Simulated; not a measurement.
**NbRh: response to strain**

Aim: deform NbRh (equal xy, yz and zx engineering shear strains of -2 %) and compute stress, forces and field gradients with LAPW, PAW and all-electron datasets made for the crystal.

Program: an electronic-structure code. Level of theory: DFT PBEsol, scalar-relativistic. These are calculated values, not measurements.

### Step 1. The structure to begin with

The structure is tetragonal, space group P4/mmm (No. 123). The conventional cell has a = 2.842 Å, b = 2.842 Å, c = 3.809 Å, α = 90.00°, β = 90.00°, γ = 90.00°. Around Nb (site symmetry 4/mmm) lie 8 Rh at 2.77 Å and 4 Nb at 2.84 Å. Rh (site symmetry 4/mmm) is surrounded by 8 Nb at 2.77 Å and 4 Rh at 2.84 Å.

As a file:

```
CELL_PARAMETERS angstrom
2.84200 0.00000 0.00000
0.00000 2.84200 0.00000
0.00000 0.00000 3.80900
ATOMIC_POSITIONS crystal
Nb 0.00000 0.00000 0.00000
Rh 0.50000 0.50000 0.50000
```

Atoms are numbered in the order of the input: Nb1, Rh2.

### Step 2. The deformed structure

Space group P4/mmm before, C2/m after.

### Step 3. Full-potential LAPW

Contents of input.yaml:

```yaml
crystal:
  lattice:
    - [2.842, -0.02842, -0.02842]
    - [-0.02842, 2.842, -0.02842]
    - [-0.03809, -0.03809, 3.809]
  atoms:
    - { symbol: Nb, position: [0.0, 0.0, 0.0] }
    - { symbol: Rh, position: [0.5, 0.5, 0.5] }
kpoints:
  mp_grid: { grid: [14, 14, 11] }
  band_path:
    path:
      - [0.0, 0.0, 0.0]
      - [-0.5, 0.5, 0.0]
      - [-0.5, 0.5, 0.5]
      - [0.0, 0.0, 0.5]
      - [0.0, 0.0, 0.0]
      - [-0.5, 0.0, 0.5]
      - [0.0, 0.0, 0.0]
      - [-0.5, 0.0, 0.0]
    npoints: 5
scf:
  occupations: { method: fermi_dirac, width: 0.05 }
hamiltonian:
  xc: pbesol
  pseudopotentials: { kind: all_electron, lapw: { basis_error: 0.001 } }
output:
  forces: true
  stress: true
  eigenvalues: true
```

Command:

```console
$ dft run input.yaml --threads 1 --pin off --max-ram 3072MiB --backend cpu --events-out ev --progress --plain --runs-dir out
```

The log of the run, cut to the lines that bear on the results:

```text
LAPW: plane waves up to 8.221 Å⁻¹, error target 1.0e-3 eV per atom; small_component_spin mean_spin; Nb in spheres of 1.326 Å, 29 of its electrons in bands, Dirac shells []; Rh in spheres of 1.389 Å, 27 of its electrons in bands, Dirac shells []
[...]
Pseudopotentials: kind: all_electron
Pseudopotential: Nb, LAPW, valence charge 29, Koelling and Harmon's equation, gaussian nucleus
Pseudopotential: Rh, LAPW, valence charge 27, Koelling and Harmon's equation, gaussian nucleus
Functional definition: PBEsol
[...]
Crystal: 2 atoms, lattice volume = 30.756 Å³
Basis set: ecut = 257.52443074569777 eV, 293 PW (Γ), exchange–correlation at level 2
Bands: 34, of which v1, the nominal top of the filled ones, is band 28 counted from 1 (27 counted from 0)
Symmetry: 4 space group operations
Space group: C2/m (ITA 12), of the structure as read, at distance tolerance 3.1e-5 Å
k-points: 582 of 2156
[...]
SCF iter   1: F=—  HF=-234014.011957 eV  |F-HF|=—  |Δ(HF+E_count)|=         —  Δρ=4.95e-2  dr2=6.48e-1  ethr=1.16e-3  ⟨swp⟩=2.1  Hψ=122915  notcnv=0
[...]
the basis was enlarged: its passes take 463.9 KiB over the memory plan, 1 of 1 planned eigensolver slots
[...]
SCF iter  11: F=-234012.921702 eV  HF=-234012.921702 eV  |F-HF|=3.92e-8  |Δ(HF+E_count)|=   6.34e-8  Δρ=5.15e-6  dr2=1.79e-8  ethr=5.54e-10  ⟨swp⟩=2.0  Hψ=58394  notcnv=0
[...]
NSCF: frozen V_eff on 36 k-points
SCF converged after 11 iterations
Free energy (F): -234012.921702 eV
[...]
E sigma→0 (E₀):  -234012.914791 eV
Entropy (-TS):   -0.013822 eV (-6.911 meV/atom)
Fermi energy:    22.776053 eV
[...]
--- Forces (eV/Å), atoms counted from 1 ---
  atom   1  Nb     0.00000000    -0.00000000     0.00000000
  atom   2  Rh     0.00000000     0.00000000     0.00000000
[...]
--- Stress (GPa, compression-positive) ---
       -1.145640       0.673468       2.246782
        0.673468      -1.145640       2.246782
        2.246782       2.246782       0.921837
  P = ⅓ Tr σ = -0.4565 GPa (-4.565 kbar)
--- Band table (eV; the first three rows and the last of 582) ---
[...]
```

It took 90 s on 1 thread of Intel Xeon 6975P-C (Granite Rapids), shared host; peak memory 1.7 GiB.

Read from it: pressure -0.46 GPa; no gap.

### Step 4. Frozen-core PAW

Contents of input.yaml:

```yaml
crystal:
  lattice:
    - [2.842, -0.02842, -0.02842]
    - [-0.02842, 2.842, -0.02842]
    - [-0.03809, -0.03809, 3.809]
  atoms:
    - { symbol: Nb, position: [0.0, 0.0, 0.0] }
    - { symbol: Rh, position: [0.5, 0.5, 0.5] }
kpoints:
  mp_grid: { grid: [14, 14, 11] }
scf:
  occupations: { method: fermi_dirac, width: 0.05 }
hamiltonian:
  xc: pbesol
  pseudopotentials: { kind: paw }
output:
  forces: true
  stress: true
  eigenvalues: true
  efg: { contact_densities: true }
```

Command:

```console
$ dft run input.yaml --threads 1 --pin off --max-ram 3072MiB --backend cpu --events-out ev --progress --plain --runs-dir out
```

The log of the run, cut to the lines that bear on the results:

```text
Nb, Rh: output.efg is read without spin–orbit coupling, which moves field gradients at and beside such atoms by some per cent and up to a factor of two; PAW files take it under magnetization.noncollinear and magnetization.spin_orbit
[...]
Pseudopotentials: kind: paw
Pseudopotential: Nb, paw, valence charge 13, recommended cutoff 420 eV (normal)
Pseudopotential: Rh, paw, valence charge 17, recommended cutoff 420 eV (normal)
Functional definition: PBEsol
[...]
Crystal: 2 atoms, lattice volume = 30.756 Å³
Basis set: ecut = 420 eV, 607 PW (Γ), exchange–correlation on 40×40×54 points (8 copies of the dense FFT grid, shifted against one another)
Bands: 19, of which v1, the nominal top of the filled ones, is band 15 counted from 1 (14 counted from 0)
Symmetry: 4 space group operations
Space group: C2/m (ITA 12), of the structure as read, at distance tolerance 3.1e-5 Å
k-points: 582 of 2156
[...]
  atom   1  Nb     0.00000000     0.00000000     0.00000000
  atom   2  Rh     0.00000000    -0.00000000     0.00000000
[...]
--- Stress (GPa, compression-positive) ---
       -1.155979       0.675236       2.250757
        0.675236      -1.155979       2.250757
        2.250757       2.250757       0.912402
  P = ⅓ Tr σ = -0.4665 GPa (-4.665 kbar)
--- PAW observables at the nuclei: V_zz in 10²¹ V/m², potentials from the cell's mean, atoms counted from 1 ---
  atom   1  Nb V_zz =    -1.683536   η = 0.1185   by run symmetry: allowed
            electrostatic potential = -6147.377356 V   contact ρ = 540052.218582 e/Å³
  atom   2  Rh V_zz =    +3.330234   η = 0.2400   by run symmetry: allowed
            electrostatic potential = -7028.172514 V   contact ρ = 788695.604700 e/Å³
--- Band table (eV; the first three rows and the last of 582) ---
  k-point 0: bands = ["-57.8752", "-34.2215", "-25.8689", "-25.6619", "-25.6477", "-10.3319", "-9.8051", "-9.7823", "13.4006", "14.9971", "15.4959", "18.1391", "18.3249", "19.6288", "19.8349", "21.7397", "24.6109", "24.7614", "24.9824"]
[...]
```

It took 8.9 s on 1 thread of Intel Xeon 6975P-C (Granite Rapids), shared host; peak memory 0.62 GiB.

This run gives: pressure -0.47 GPa; no gap; Vzz Nb1 -1.68 (η = 0.12), Rh2 3.33 (η = 0.24) (10²¹ V/m²).

### Step 5. Datasets made for this crystal

input.yaml, as its differences from that of step 4:

```diff
@@ -14,3 +14,3 @@
   xc: pbesol
-  pseudopotentials: { kind: paw }
+  pseudopotentials: { kind: all_electron, datasets: crystal }
 output:
```

Command:

```console
$ dft run input.yaml --threads 1 --pin off --max-ram 3072MiB --backend cpu --events-out ev --progress --plain --runs-dir out
```

The log of the run, cut to the lines that bear on the results:

```text
[...]
band count auto-derived: 17 (N_el = 22.0; filled up to band 11; 15 by the electrons, moments and atoms)
Nb, Rh: output.efg is read without spin–orbit coupling, which moves field gradients at and beside such atoms by some per cent and up to a factor of two; PAW files take it under magnetization.noncollinear and magnetization.spin_orbit
[...]
Pseudopotentials: kind: all_electron
Pseudopotential: Nb, paw, valence charge 13, recommended cutoff 280 eV (normal), Koelling and Harmon's equation, gaussian nucleus
Pseudopotential: Rh, paw, valence charge 17, recommended cutoff 280 eV (normal), Koelling and Harmon's equation, gaussian nucleus
Functional definition: PBEsol
[...]
Crystal: 2 atoms, lattice volume = 30.756 Å³
Basis set: ecut = 280 eV, 327 PW (Γ), exchange–correlation on 32×32×48 points (8 copies of the dense FFT grid, shifted against one another)
[...]
  atom   2  Rh     0.00000000    -0.00000000     0.00000000
[...]
--- Stress (GPa, compression-positive) ---
       -1.143766       0.673715       2.247195
        0.673715      -1.143766       2.247195
        2.247195       2.247195       0.924947
  P = ⅓ Tr σ = -0.4542 GPa (-4.542 kbar)
  It holds what live shells' own plane waves past their cutoff add
--- PAW observables at the nuclei: V_zz in 10²¹ V/m², potentials from the cell's mean, atoms counted from 1 ---
  atom   1  Nb V_zz =    -1.669344   η = 0.1248   by run symmetry: allowed
            electrostatic potential = -6145.554898 V   contact ρ = 540107.184226 e/Å³
  atom   2  Rh V_zz =    +3.345984   η = 0.2434   by run symmetry: allowed
            electrostatic potential = -7026.323244 V   contact ρ = 788717.597214 e/Å³
--- Band table (eV; the first three rows and the last of 582) ---
  k-point 0: bands = ["-31.9794", "-8.0879", "-7.5611", "-7.5384", "15.6420", "17.2373", "17.7350", "20.3810", "20.5667", "21.8711", "22.0762", "23.9833", "26.8548", "27.0052", "27.2262"]
[...]
```

Run time: 82 s. Hardware: 1 thread of Intel Xeon 6975P-C (Granite Rapids), shared host; peak memory 2 GiB.

Result: pressure -0.45 GPa; no gap; Vzz Nb1 -1.67 (η = 0.12), Rh2 3.35 (η = 0.24) (10²¹ V/m²).

### Step 6. Stress and forces compared

Stress (GPa, compression positive):

```csv
method,xx,yy,zz,yz,xz,xy
LAPW,-1.15,-1.15,0.92,2.25,2.25,0.67
PAW,-1.16,-1.16,0.91,2.25,2.25,0.68
crystal datasets,-1.14,-1.14,0.92,2.25,2.25,0.67
```

```
          method  pressure (GPa)  Vzz Nb1 (10²¹ V/m²)  Vzz Rh2 (10²¹ V/m²)  SCF cycles, all passes
            LAPW           -0.46                    –                    –                      11
             PAW           -0.47                -1.68                 3.33                       6
crystal datasets           -0.45                -1.67                 3.35                      11
```

### Step 7. What came out

```
                                 quantity                                              value
                                 pressure  LAPW -0.46, PAW -0.47, crystal datasets -0.45 GPa
largest shear or deviatoric stress (LAPW)                                           2.25 GPa
```

**Reading.** The largest part of the stress beyond the pressure is 2.25 GPa in size; the atoms are carried along and not relaxed. No run of the undeformed cell stands beside it, so the pressure holds what the given cell had before the change. PAW: stress within 0.01 GPa of LAPW. Crystal datasets: stress within 0.01 GPa of LAPW.
